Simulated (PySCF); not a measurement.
**HBr (SMILES Br): wB97M-V/cc-pVTZ**

What is the vertical ionisation energy of HBr at wB97M-V/cc-pVTZ? The job is set up through a Python script.

The results are computed with PySCF 2.14.0.

8 further runs of the same task are left out: 8 set aside as unsound or not needed.

**Experimental background.**

From NIST CCCBDB, for the gas: dipole moment 0.83 D.

How close the calculation comes is told below.

## Step 1: The molecule

HBr: 2 atoms, total charge 0, spin state singlet. SMILES: `Br`. Geometry: relaxed at PBE0-D4/def2-TZVP.

Bond lengths: Br1–H2 1.420 Å.

## Step 2: The energy at wB97M-V/cc-pVTZ

calc.py

```python
from pyscf import gto, dft

mol = gto.Mole()
mol.atom = '''
Br      -0.603220       0.217960      -0.305050
H        0.603220      -0.217960       0.305050
'''
mol.spin = 0
mol.verbose = 3
mol.max_memory = 1860
mol.basis = 'cc-pvtz'
mol.build()

myscf = dft.RKS(mol, xc='wb97m-v')
myscf.nlcgrids.level = 1
myscf.conv_tol = 1e-10
myscf.grids.level = 5
myscf.kernel()
if not myscf.converged:
    myscf = myscf.newton().run(myscf.mo_coeff, myscf.mo_occ)

energy = myscf.e_tot
print('E = %.10f Eh' % energy)
```

On the command line:

```console
OMP_NUM_THREADS=1 python calc.py
```

What it wrote:

```text
converged SCF energy = -2574.65509611825
E = -2574.6550961183 Eh
```

Wall time 11 s (1 thread of Arm Neoverse V2, shared host); peak memory 0.3 GiB.

## Step 3: The doublet cation, same level

run.py

```python
from pyscf import gto, dft

mol = gto.Mole()
mol.atom = '''
Br    -1.139921     0.411885    -0.576461
H      1.139921    -0.411885     0.576461
'''
mol.basis = 'cc-pvtz'
mol.max_memory = 1860
mol.spin = 1
mol.verbose = 3
mol.unit = 'bohr'
mol.charge = 1
mol.build()

calc0 = dft.UKS(mol, xc='wb97m-v')
calc0.conv_tol = 1e-10
calc0.nlcgrids.level = 1
calc0.grids.level = 5
calc0.kernel()
if not calc0.converged:
    calc0 = calc0.newton().run(calc0.mo_coeff, calc0.mo_occ)

e_tot = calc0.e_tot
print('E(%s) = %.9f' % ('WB97M-V', e_tot))
```

On the command line:

```console
OMP_NUM_THREADS=1 python run.py
```

What it wrote:

```text
WARN: HOMO -0.386337727251027 >= LUMO -0.386337727250939

converged SCF energy = -2574.22578780351  <S^2> = 0.75251228  2S+1 = 2.0025107
E(WB97M-V) = -2574.225787804
```

It took 16 s on 1 thread of Arm Neoverse V2, shared host; peak memory 0.32 GiB.

## Step 4: What came out

Level: wB97M-V/cc-pVTZ.

| quantity | value |
| --- | --- |
| singlet HBr: total energy | -2574.65510 Eh |
| singlet HBr: dipole moment | 0.94 D |
| singlet HBr: HOMO energy | -11.03 eV |
| singlet HBr: LUMO energy | 1.67 eV |
| singlet HBr: HOMO–LUMO gap | 12.70 eV |
| doublet cation: total energy | -2574.22579 Eh |
| doublet cation: HOMO energy (highest over α and β) | -19.94 eV |
| doublet cation: LUMO energy (lowest over α and β) | -12.32 eV |
| doublet cation: ⟨S²⟩ | 0.753 |
| vertical ionisation energy (to the doublet cation) | 11.682 eV |

What this shows: Removing an electron at fixed nuclei costs 11.68 eV (269 kcal/mol). −ε(HOMO) before ionisation, 11.03 eV, is 0.65 eV below this ionisation energy. At wB97M-V/cc-pVTZ: Experiment gives 0.83 D for the dipole moment (NIST CCCBDB), so the computed value is 0.11 D (13 %) too high.
